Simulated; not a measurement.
# GeH₄O (singlet): PBE, r2SCAN, PBE0, B3LYP, BHLYP, wB97M-V, B2PLYP over vertical spin and charge gaps and displaced geometries, cc-pVDZ, part 2 of 3

Gaussian basis; cc-pVDZ, all electrons in the functionals, frozen cores in the correlation of double hybrids and RPA. The steps go on from the part before.

## (17) B3LYP, charge 0, singlet

in.yaml reads:

```yaml
crystal:
  periodic: [false, false, false]
  atoms:
    - {symbol: Ge, position_ang: [0.000000, -0.011677, 0.315636]}
    - {symbol: O, position_ang: [0.000000, 0.105329, -1.463675]}
    - {symbol: H, position_ang: [1.259685, -0.760144, 0.793059]}
    - {symbol: H, position_ang: [0.000000, 1.443682, 0.790510]}
    - {symbol: H, position_ang: [-1.259685, -0.760144, 0.793059]}
    - {symbol: H, position_ang: [0.000000, -0.753786, -1.890382]}
basis:
  gaussian: {orbitals: cc-pVDZ}
hamiltonian: {xc: {name: B3LYP}}
```

Started as:

```bash
> dft run in.yaml --threads 1 --pin off --events-out ev --progress --plain --max-ram 2393MiB
```

Standard output (excerpt; [...] marks lines left out):

```text
Functional definition: B3LYP
  name "B3LYP"
  cite "Stephens, Devlin, Chabalowski & Frisch, J. Phys. Chem. 98, 11623 (1994) doi:10.1021/j100096a001"
  cite "Becke, Phys. Rev. A 38, 3098 (1988) doi:10.1103/PhysRevA.38.3098"
  cite "Lee, Yang & Parr, Phys. Rev. B 37, 785 (1988) doi:10.1103/PhysRevB.37.785"
  cite "Vosko, Wilk & Nusair, Can. J. Phys. 58, 1200 (1980) doi:10.1139/p80-159"
[...]
626 factors; integrals over basis functions are off by at most 1.4e-3 eV
[...]
mean field -58631.02628249 eV, -2154.6504743443 hartree, gradient 4.4e-5 eV, S^2 0.000000; 0 other end points of the search recorded, 0 dependent functions left out
reference -58631.02649511 eV, -2154.6504821583 hartree; 22, 22 occupied and 39, 39 virtual orbitals, 626 factors
Total energy: -58631.02649511 eV, -2154.6504821583 hartree
```

Run time: 2.8 s. Hardware: 1 thread of Intel Xeon at 2.50GHz, shared host.

## (18) B3LYP, charge 0, triplet

Changes to in.yaml since step 17:

```diff
@@ -11,2 +11,3 @@
   gaussian: {orbitals: cc-pVDZ}
+magnetization: {spin_polarized: true, initial_magnetization: 2}
 hamiltonian: {xc: {name: B3LYP}}
```

Same command.

Standard output (excerpt; [...] marks lines left out):

```text
Functional definition: B3LYP
  name "B3LYP"
  cite "Stephens, Devlin, Chabalowski & Frisch, J. Phys. Chem. 98, 11623 (1994) doi:10.1021/j100096a001"
  cite "Becke, Phys. Rev. A 38, 3098 (1988) doi:10.1103/PhysRevA.38.3098"
  cite "Lee, Yang & Parr, Phys. Rev. B 37, 785 (1988) doi:10.1103/PhysRevB.37.785"
  cite "Vosko, Wilk & Nusair, Can. J. Phys. 58, 1200 (1980) doi:10.1139/p80-159"
[...]
626 factors; integrals over basis functions are off by at most 1.4e-3 eV
[...]
mean field -58624.67344003 eV, -2154.4170116902 hartree, gradient 2.2e-5 eV, S^2 2.006480; 1 other end points of the search recorded, 0 dependent functions left out
reference -58624.67366227 eV, -2154.4170198572 hartree; 23, 21 occupied and 38, 40 virtual orbitals, 626 factors
Total energy: -58624.67366227 eV, -2154.4170198572 hartree
```

Wall time 6.5 s (1 thread of Intel Xeon at 2.50GHz, shared host).

From the report: ⟨S²⟩ of the determinant 2.006 (pure triplet: 2.00).

From charge 0, singlet: +146.5 kcal/mol.

## (19) B3LYP, charge 1, doublet

Changes to in.yaml since step 18:

```diff
@@ -11,3 +11,4 @@
   gaussian: {orbitals: cc-pVDZ}
-magnetization: {spin_polarized: true, initial_magnetization: 2}
+total_charge: 1
+magnetization: {spin_polarized: true, initial_magnetization: 1}
 hamiltonian: {xc: {name: B3LYP}}
```

Same command.

Standard output (excerpt; [...] marks lines left out):

```text
Functional definition: B3LYP
  name "B3LYP"
  cite "Stephens, Devlin, Chabalowski & Frisch, J. Phys. Chem. 98, 11623 (1994) doi:10.1021/j100096a001"
  cite "Becke, Phys. Rev. A 38, 3098 (1988) doi:10.1103/PhysRevA.38.3098"
  cite "Lee, Yang & Parr, Phys. Rev. B 37, 785 (1988) doi:10.1103/PhysRevB.37.785"
  cite "Vosko, Wilk & Nusair, Can. J. Phys. 58, 1200 (1980) doi:10.1139/p80-159"
[...]
626 factors; integrals over basis functions are off by at most 1.4e-3 eV
[...]
mean field -58620.33508353 eV, -2154.2575800296 hartree, gradient 1.4e-5 eV, S^2 0.760057; 1 other end points of the search recorded, 0 dependent functions left out
reference -58620.33527579 eV, -2154.2575870950 hartree; 22, 21 occupied and 39, 40 virtual orbitals, 626 factors
Total energy: -58620.33527579 eV, -2154.2575870950 hartree
```

It took 6 s on 1 thread of Intel Xeon at 2.50GHz, shared host.

From the report: ⟨S²⟩ of the determinant 0.760 (pure doublet: 0.75).

From charge 0, singlet: +246.5 kcal/mol.

## (20) B3LYP, displaced geometry v1

in.yaml reads:

```yaml
crystal:
  periodic: [false, false, false]
  atoms:
    - {symbol: Ge, position_ang: [0.001676, -0.008929, 0.319644]}
    - {symbol: O, position_ang: [0.000843, 0.091935, -1.470820]}
    - {symbol: H, position_ang: [1.308492, -0.714228, 0.743300]}
    - {symbol: H, position_ang: [-0.053970, 1.426783, 0.770554]}
    - {symbol: H, position_ang: [-1.356039, -0.760863, 0.721614]}
    - {symbol: H, position_ang: [-0.032644, -0.767524, -1.924643]}
basis:
  gaussian: {orbitals: cc-pVDZ}
hamiltonian: {xc: {name: B3LYP}}
```

The command is unchanged.

Standard output (excerpt; [...] marks lines left out):

```text
Functional definition: B3LYP
  name "B3LYP"
  cite "Stephens, Devlin, Chabalowski & Frisch, J. Phys. Chem. 98, 11623 (1994) doi:10.1021/j100096a001"
  cite "Becke, Phys. Rev. A 38, 3098 (1988) doi:10.1103/PhysRevA.38.3098"
  cite "Lee, Yang & Parr, Phys. Rev. B 37, 785 (1988) doi:10.1103/PhysRevB.37.785"
  cite "Vosko, Wilk & Nusair, Can. J. Phys. 58, 1200 (1980) doi:10.1139/p80-159"
[...]
626 factors; integrals over basis functions are off by at most 1.2e-3 eV
[...]
mean field -58630.96395533 eV, -2154.6481838637 hartree, gradient 4.0e-5 eV, S^2 0.000000; 0 other end points of the search recorded, 0 dependent functions left out
reference -58630.96416747 eV, -2154.6481916595 hartree; 22, 22 occupied and 39, 39 virtual orbitals, 626 factors
Total energy: -58630.96416747 eV, -2154.6481916595 hartree
```

It took 3.1 s on 1 thread of Intel Xeon at 2.50GHz, shared host.

From charge 0, singlet: +1.4 kcal/mol.

## (21) B3LYP, displaced geometry v2

in.yaml reads:

```yaml
crystal:
  periodic: [false, false, false]
  atoms:
    - {symbol: Ge, position_ang: [0.030382, -0.010077, 0.314923]}
    - {symbol: O, position_ang: [-0.134492, 0.115303, -1.452794]}
    - {symbol: H, position_ang: [1.201814, -0.782594, 0.795759]}
    - {symbol: H, position_ang: [0.025237, 1.365962, 0.811425]}
    - {symbol: H, position_ang: [-1.337507, -0.856997, 0.711091]}
    - {symbol: H, position_ang: [0.055709, -0.830376, -1.953384]}
basis:
  gaussian: {orbitals: cc-pVDZ}
hamiltonian: {xc: {name: B3LYP}}
```

Same command.

Standard output (excerpt; [...] marks lines left out):

```text
Functional definition: B3LYP
  name "B3LYP"
  cite "Stephens, Devlin, Chabalowski & Frisch, J. Phys. Chem. 98, 11623 (1994) doi:10.1021/j100096a001"
  cite "Becke, Phys. Rev. A 38, 3098 (1988) doi:10.1103/PhysRevA.38.3098"
  cite "Lee, Yang & Parr, Phys. Rev. B 37, 785 (1988) doi:10.1103/PhysRevB.37.785"
  cite "Vosko, Wilk & Nusair, Can. J. Phys. 58, 1200 (1980) doi:10.1139/p80-159"
[...]
626 factors; integrals over basis functions are off by at most 1.5e-3 eV
[...]
mean field -58630.51719211 eV, -2154.6317656183 hartree, gradient 4.9e-5 eV, S^2 0.000000; 0 other end points of the search recorded, 0 dependent functions left out
reference -58630.51741260 eV, -2154.6317737210 hartree; 22, 22 occupied and 39, 39 virtual orbitals, 626 factors
Total energy: -58630.51741260 eV, -2154.6317737210 hartree
```

Run time: 3 s. Hardware: 1 thread of Intel Xeon at 2.50GHz, shared host.

From charge 0, singlet: +11.7 kcal/mol.

## (22) BHLYP, charge 0, singlet

in.yaml reads:

```yaml
crystal:
  periodic: [false, false, false]
  atoms:
    - {symbol: Ge, position_ang: [0.000000, -0.011677, 0.315636]}
    - {symbol: O, position_ang: [0.000000, 0.105329, -1.463675]}
    - {symbol: H, position_ang: [1.259685, -0.760144, 0.793059]}
    - {symbol: H, position_ang: [0.000000, 1.443682, 0.790510]}
    - {symbol: H, position_ang: [-1.259685, -0.760144, 0.793059]}
    - {symbol: H, position_ang: [0.000000, -0.753786, -1.890382]}
basis:
  gaussian: {orbitals: cc-pVDZ}
hamiltonian: {xc: {name: BHLYP}}
```

The command is unchanged.

Standard output (excerpt; [...] marks lines left out):

```text
Functional definition: BHLYP
  name "BHLYP"
  cite "Becke, J. Chem. Phys. 98, 1372 (1993) doi:10.1063/1.464304"
  cite "Becke, Phys. Rev. A 38, 3098 (1988) doi:10.1103/PhysRevA.38.3098"
  cite "Lee, Yang & Parr, Phys. Rev. B 37, 785 (1988) doi:10.1103/PhysRevB.37.785"
[...]
626 factors; integrals over basis functions are off by at most 1.4e-3 eV
[...]
mean field -58628.08644788 eV, -2154.5424374151 hartree, gradient 5.7e-5 eV, S^2 0.000000; 0 other end points of the search recorded, 0 dependent functions left out
reference -58628.08659157 eV, -2154.5424426957 hartree; 22, 22 occupied and 39, 39 virtual orbitals, 626 factors
Total energy: -58628.08659157 eV, -2154.5424426957 hartree
```

It took 3.1 s on 1 thread of Intel Xeon at 2.50GHz, shared host.

## (23) BHLYP, charge 1, doublet

Changes to in.yaml since step 22:

```diff
@@ -11,2 +11,4 @@
   gaussian: {orbitals: cc-pVDZ}
+total_charge: 1
+magnetization: {spin_polarized: true, initial_magnetization: 1}
 hamiltonian: {xc: {name: BHLYP}}
```

Launched as before.

Standard output (excerpt; [...] marks lines left out):

```text
Functional definition: BHLYP
  name "BHLYP"
  cite "Becke, J. Chem. Phys. 98, 1372 (1993) doi:10.1063/1.464304"
  cite "Becke, Phys. Rev. A 38, 3098 (1988) doi:10.1103/PhysRevA.38.3098"
  cite "Lee, Yang & Parr, Phys. Rev. B 37, 785 (1988) doi:10.1103/PhysRevB.37.785"
[...]
626 factors; integrals over basis functions are off by at most 1.4e-3 eV
[...]
mean field -58617.28090652 eV, -2154.1453410944 hartree, gradient 5.4e-5 eV, S^2 0.764681; 1 other end points of the search recorded, 0 dependent functions left out
reference -58617.28103688 eV, -2154.1453458852 hartree; 22, 21 occupied and 39, 40 virtual orbitals, 626 factors
Total energy: -58617.28103688 eV, -2154.1453458852 hartree
```

It took 5.5 s on 1 thread of Intel Xeon at 2.50GHz, shared host.

From the report: ⟨S²⟩ of the determinant 0.765 (pure doublet: 0.75).

From charge 0, singlet: +249.2 kcal/mol.

## (24) BHLYP, displaced geometry v1

in.yaml reads:

```yaml
crystal:
  periodic: [false, false, false]
  atoms:
    - {symbol: Ge, position_ang: [0.001676, -0.008929, 0.319644]}
    - {symbol: O, position_ang: [0.000843, 0.091935, -1.470820]}
    - {symbol: H, position_ang: [1.308492, -0.714228, 0.743300]}
    - {symbol: H, position_ang: [-0.053970, 1.426783, 0.770554]}
    - {symbol: H, position_ang: [-1.356039, -0.760863, 0.721614]}
    - {symbol: H, position_ang: [-0.032644, -0.767524, -1.924643]}
basis:
  gaussian: {orbitals: cc-pVDZ}
hamiltonian: {xc: {name: BHLYP}}
```

The command is unchanged.

Standard output (excerpt; [...] marks lines left out):

```text
Functional definition: BHLYP
  name "BHLYP"
  cite "Becke, J. Chem. Phys. 98, 1372 (1993) doi:10.1063/1.464304"
  cite "Becke, Phys. Rev. A 38, 3098 (1988) doi:10.1103/PhysRevA.38.3098"
  cite "Lee, Yang & Parr, Phys. Rev. B 37, 785 (1988) doi:10.1103/PhysRevB.37.785"
[...]
626 factors; integrals over basis functions are off by at most 1.2e-3 eV
[...]
mean field -58628.00416239 eV, -2154.5394134795 hartree, gradient 7.8e-5 eV, S^2 0.000000; 0 other end points of the search recorded, 0 dependent functions left out
reference -58628.00430573 eV, -2154.5394187469 hartree; 22, 22 occupied and 39, 39 virtual orbitals, 626 factors
Total energy: -58628.00430573 eV, -2154.5394187469 hartree
```

Wall time 3.3 s (1 thread of Intel Xeon at 2.50GHz, shared host).

From charge 0, singlet: +1.9 kcal/mol.

## (25) wB97M-V, charge 0, singlet

in.yaml reads:

```yaml
crystal:
  periodic: [false, false, false]
  atoms:
    - {symbol: Ge, position_ang: [0.000000, -0.011677, 0.315636]}
    - {symbol: O, position_ang: [0.000000, 0.105329, -1.463675]}
    - {symbol: H, position_ang: [1.259685, -0.760144, 0.793059]}
    - {symbol: H, position_ang: [0.000000, 1.443682, 0.790510]}
    - {symbol: H, position_ang: [-1.259685, -0.760144, 0.793059]}
    - {symbol: H, position_ang: [0.000000, -0.753786, -1.890382]}
basis:
  gaussian: {orbitals: cc-pVDZ}
hamiltonian: {xc: {name: wB97M-V}}
output: {orbitals: {seedname: orbitals}}
```

The command is unchanged.

Standard output (excerpt; [...] marks lines left out):

```text
Functional definition: wB97M-V
  name "wB97M-V"
  cite "Mardirossian & Head-Gordon, J. Chem. Phys. 144, 214110 (2016) doi:10.1063/1.4952647"
  cite "Becke, J. Chem. Phys. 107, 8554 (1997) doi:10.1063/1.475007"
  cite "Vydrov & Van Voorhis, J. Chem. Phys. 133, 244103 (2010) doi:10.1063/1.3521275"
  # Of w^i u^j: cxij and so on, Table III.
[...]
  gx(w, u) = 1 - cx + cx01*u + cx10*w
[...]
626 factors; integrals over basis functions are off by at most 1.4e-3 eV
187 factors; integrals over basis functions are off by at most 4.3e-6 eV
[...]
mean field -58625.51500167 eV, -2154.4479385100 hartree, gradient 3.5e-5 eV, S^2 0.000000; 0 other end points of the search recorded, 0 dependent functions left out
reference -58625.51503789 eV, -2154.4479398410 hartree; 22, 22 occupied and 39, 39 virtual orbitals, 626 factors
Total energy: -58625.51503789 eV, -2154.4479398410 hartree
```

Wall time 9 s (1 thread of Intel Xeon at 2.50GHz, shared host).

## (26) wB97M-V, charge 0, triplet

Changes to in.yaml since step 25:

```diff
@@ -11,2 +11,3 @@
   gaussian: {orbitals: cc-pVDZ}
+magnetization: {spin_polarized: true, initial_magnetization: 2}
 hamiltonian: {xc: {name: wB97M-V}}
```

Same command.

Standard output (excerpt; [...] marks lines left out):

```text
Functional definition: wB97M-V
  name "wB97M-V"
  cite "Mardirossian & Head-Gordon, J. Chem. Phys. 144, 214110 (2016) doi:10.1063/1.4952647"
  cite "Becke, J. Chem. Phys. 107, 8554 (1997) doi:10.1063/1.475007"
  cite "Vydrov & Van Voorhis, J. Chem. Phys. 133, 244103 (2010) doi:10.1063/1.3521275"
  # Of w^i u^j: cxij and so on, Table III.
[...]
  gx(w, u) = 1 - cx + cx01*u + cx10*w
[...]
626 factors; integrals over basis functions are off by at most 1.4e-3 eV
187 factors; integrals over basis functions are off by at most 4.3e-6 eV
[...]
mean field -58618.81649593 eV, -2154.2017729645 hartree, gradient 4.8e-5 eV, S^2 2.007020; 3 other end points of the search recorded, 0 dependent functions left out
reference -58618.81653220 eV, -2154.2017742975 hartree; 23, 21 occupied and 38, 40 virtual orbitals, 626 factors
Total energy: -58618.81653220 eV, -2154.2017742975 hartree
```

Wall time 26 s (1 thread of Intel Xeon at 2.50GHz, shared host); peak memory 0.27 GiB.

From the report: ⟨S²⟩ of the determinant 2.007 (pure triplet: 2.00).

From charge 0, singlet: +154.5 kcal/mol.

## (27) wB97M-V, charge 1, doublet

Changes to in.yaml since step 26:

```diff
@@ -11,3 +11,4 @@
   gaussian: {orbitals: cc-pVDZ}
-magnetization: {spin_polarized: true, initial_magnetization: 2}
+total_charge: 1
+magnetization: {spin_polarized: true, initial_magnetization: 1}
 hamiltonian: {xc: {name: wB97M-V}}
```

Same command.

Standard output (excerpt; [...] marks lines left out):

```text
Functional definition: wB97M-V
  name "wB97M-V"
  cite "Mardirossian & Head-Gordon, J. Chem. Phys. 144, 214110 (2016) doi:10.1063/1.4952647"
  cite "Becke, J. Chem. Phys. 107, 8554 (1997) doi:10.1063/1.475007"
  cite "Vydrov & Van Voorhis, J. Chem. Phys. 133, 244103 (2010) doi:10.1063/1.3521275"
  # Of w^i u^j: cxij and so on, Table III.
[...]
  gx(w, u) = 1 - cx + cx01*u + cx10*w
[...]
626 factors; integrals over basis functions are off by at most 1.4e-3 eV
187 factors; integrals over basis functions are off by at most 4.3e-6 eV
[...]
mean field -58614.64076677 eV, -2154.0483177482 hartree, gradient 2.9e-5 eV, S^2 0.760402; 1 other end points of the search recorded, 0 dependent functions left out
reference -58614.64080237 eV, -2154.0483190567 hartree; 22, 21 occupied and 39, 40 virtual orbitals, 626 factors
Total energy: -58614.64080237 eV, -2154.0483190567 hartree
```

Wall time 17 s (1 thread of Intel Xeon at 2.50GHz, shared host); peak memory 0.26 GiB.

From the report: ⟨S²⟩ of the determinant 0.760 (pure doublet: 0.75).

From charge 0, singlet: +250.8 kcal/mol.

## (28) wB97M-V, displaced geometry v1

in.yaml reads:

```yaml
crystal:
  periodic: [false, false, false]
  atoms:
    - {symbol: Ge, position_ang: [0.001676, -0.008929, 0.319644]}
    - {symbol: O, position_ang: [0.000843, 0.091935, -1.470820]}
    - {symbol: H, position_ang: [1.308492, -0.714228, 0.743300]}
    - {symbol: H, position_ang: [-0.053970, 1.426783, 0.770554]}
    - {symbol: H, position_ang: [-1.356039, -0.760863, 0.721614]}
    - {symbol: H, position_ang: [-0.032644, -0.767524, -1.924643]}
basis:
  gaussian: {orbitals: cc-pVDZ}
hamiltonian: {xc: {name: wB97M-V}}
output: {orbitals: {seedname: orbitals}}
```

Launched as before.

Standard output (excerpt; [...] marks lines left out):

```text
Functional definition: wB97M-V
  name "wB97M-V"
  cite "Mardirossian & Head-Gordon, J. Chem. Phys. 144, 214110 (2016) doi:10.1063/1.4952647"
  cite "Becke, J. Chem. Phys. 107, 8554 (1997) doi:10.1063/1.475007"
  cite "Vydrov & Van Voorhis, J. Chem. Phys. 133, 244103 (2010) doi:10.1063/1.3521275"
  # Of w^i u^j: cxij and so on, Table III.
[...]
  gx(w, u) = 1 - cx + cx01*u + cx10*w
[...]
626 factors; integrals over basis functions are off by at most 1.2e-3 eV
187 factors; integrals over basis functions are off by at most 4.5e-6 eV
[...]
mean field -58625.44318084 eV, -2154.4452991434 hartree, gradient 4.2e-5 eV, S^2 0.000000; 0 other end points of the search recorded, 0 dependent functions left out
reference -58625.44321693 eV, -2154.4453004695 hartree; 22, 22 occupied and 39, 39 virtual orbitals, 626 factors
Total energy: -58625.44321693 eV, -2154.4453004695 hartree
```

Wall time 9.5 s (1 thread of Intel Xeon at 2.50GHz, shared host).

From charge 0, singlet: +1.7 kcal/mol.

## (29) wB97M-V, displaced geometry v2

in.yaml reads:

```yaml
crystal:
  periodic: [false, false, false]
  atoms:
    - {symbol: Ge, position_ang: [0.030382, -0.010077, 0.314923]}
    - {symbol: O, position_ang: [-0.134492, 0.115303, -1.452794]}
    - {symbol: H, position_ang: [1.201814, -0.782594, 0.795759]}
    - {symbol: H, position_ang: [0.025237, 1.365962, 0.811425]}
    - {symbol: H, position_ang: [-1.337507, -0.856997, 0.711091]}
    - {symbol: H, position_ang: [0.055709, -0.830376, -1.953384]}
basis:
  gaussian: {orbitals: cc-pVDZ}
hamiltonian: {xc: {name: wB97M-V}}
output: {forces: true, orbitals: {seedname: orbitals}}
```

Launched as before.

Standard output (excerpt; [...] marks lines left out):

```text
Functional definition: wB97M-V
  name "wB97M-V"
  cite "Mardirossian & Head-Gordon, J. Chem. Phys. 144, 214110 (2016) doi:10.1063/1.4952647"
  cite "Becke, J. Chem. Phys. 107, 8554 (1997) doi:10.1063/1.475007"
  cite "Vydrov & Van Voorhis, J. Chem. Phys. 133, 244103 (2010) doi:10.1063/1.3521275"
  # Of w^i u^j: cxij and so on, Table III.
[...]
  gx(w, u) = 1 - cx + cx01*u + cx10*w
[...]
Atom 2 at     1.201814    -0.782594     0.795759 Å, force     0.921398    -0.496655     0.206833 eV/Å
Atom 3 at     0.025237     1.365962     0.811425 Å, force    -0.037484     1.261479     0.431748 eV/Å
Atom 4 at    -1.337507    -0.856997     0.711091 Å, force     1.277379     0.840205     0.015372 eV/Å
Atom 5 at     0.055709    -0.830376    -1.953384 Å, force    -0.744997     3.609235     2.051453 eV/Å
Dipole moment:     0.182872    -0.231753     0.102590 e Å
```

Wall time 12 s (1 thread of Intel Xeon at 2.50GHz, shared host).

From charge 0, singlet: +12.1 kcal/mol.

## (30) B2PLYP, charge 0, singlet

in.yaml reads:

```yaml
crystal:
  periodic: [false, false, false]
  atoms:
    - {symbol: Ge, position_ang: [0.000000, -0.011677, 0.315636]}
    - {symbol: O, position_ang: [0.000000, 0.105329, -1.463675]}
    - {symbol: H, position_ang: [1.259685, -0.760144, 0.793059]}
    - {symbol: H, position_ang: [0.000000, 1.443682, 0.790510]}
    - {symbol: H, position_ang: [-1.259685, -0.760144, 0.793059]}
    - {symbol: H, position_ang: [0.000000, -0.753786, -1.890382]}
basis:
  gaussian: {orbitals: cc-pVDZ}
hamiltonian: {xc: {name: B2PLYP}}
correlation: {electrons: outside_noble_gas}
```

Launched as before.

Standard output (excerpt; [...] marks lines left out):

```text
Functional definition: B2PLYP
  name "B2PLYP"
  cite "Grimme, J. Chem. Phys. 124, 034108 (2006) doi:10.1063/1.2148954"
  cite "Becke, Phys. Rev. A 38, 3098 (1988) doi:10.1103/PhysRevA.38.3098"
  cite "Lee, Yang & Parr, Phys. Rev. B 37, 785 (1988) doi:10.1103/PhysRevB.37.785"
[...]
626 factors; integrals over basis functions are off by at most 1.4e-3 eV
[...]
mean field -58613.72339577 eV, -2154.0146049858 hartree, gradient 1.8e-6 eV, S^2 0.000000; 0 other end points of the search recorded, 0 dependent functions left out
15 core orbitals not correlated: weight in the atoms' cores, before any rotation towards them, 0.990 or more for the frozen orbitals, at most 0.009 for the correlated occupied ones
reference -58613.72353039 eV, -2154.0146099329 hartree; 7, 7 occupied and 39, 39 virtual orbitals, 626 factors
second order -9.83648929 eV of doubles, -0.00000000 eV of singles
Total energy: -58616.37938250 eV, -2154.1122106977 hartree
```

Run time: 4.2 s. Hardware: 1 thread of Intel Xeon at 2.50GHz, shared host.

## (31) B2PLYP, charge 0, triplet

Changes to in.yaml since step 30:

```diff
@@ -11,2 +11,3 @@
   gaussian: {orbitals: cc-pVDZ}
+magnetization: {spin_polarized: true, initial_magnetization: 2}
 hamiltonian: {xc: {name: B2PLYP}}
```

The command is unchanged.

Standard output (excerpt; [...] marks lines left out):

```text
Functional definition: B2PLYP
  name "B2PLYP"
  cite "Grimme, J. Chem. Phys. 124, 034108 (2006) doi:10.1063/1.2148954"
  cite "Becke, Phys. Rev. A 38, 3098 (1988) doi:10.1103/PhysRevA.38.3098"
  cite "Lee, Yang & Parr, Phys. Rev. B 37, 785 (1988) doi:10.1103/PhysRevB.37.785"
[...]
626 factors; integrals over basis functions are off by at most 1.4e-3 eV
[...]
mean field -58607.25713295 eV, -2153.7769742104 hartree, gradient 4.5e-6 eV, S^2 2.007249; 3 other end points of the search recorded, 0 dependent functions left out
15 core orbitals not correlated: weight in the atoms' cores, before any rotation towards them, 0.940 or more for the frozen orbitals, at most 0.058 for the correlated occupied ones
reference -58607.25727673 eV, -2153.7769794941 hartree; 8, 6 occupied and 38, 40 virtual orbitals, 626 factors
second order -9.00472084 eV of doubles, -0.00000000 eV of singles
Total energy: -58609.68855136 eV, -2153.8663271887 hartree
```

Wall time 10 s (1 thread of Intel Xeon at 2.50GHz, shared host).

From the report: ⟨S²⟩ of the determinant 2.007 (pure triplet: 2.00).

From charge 0, singlet: +154.3 kcal/mol.

(Part 2 of 3 ends here.)
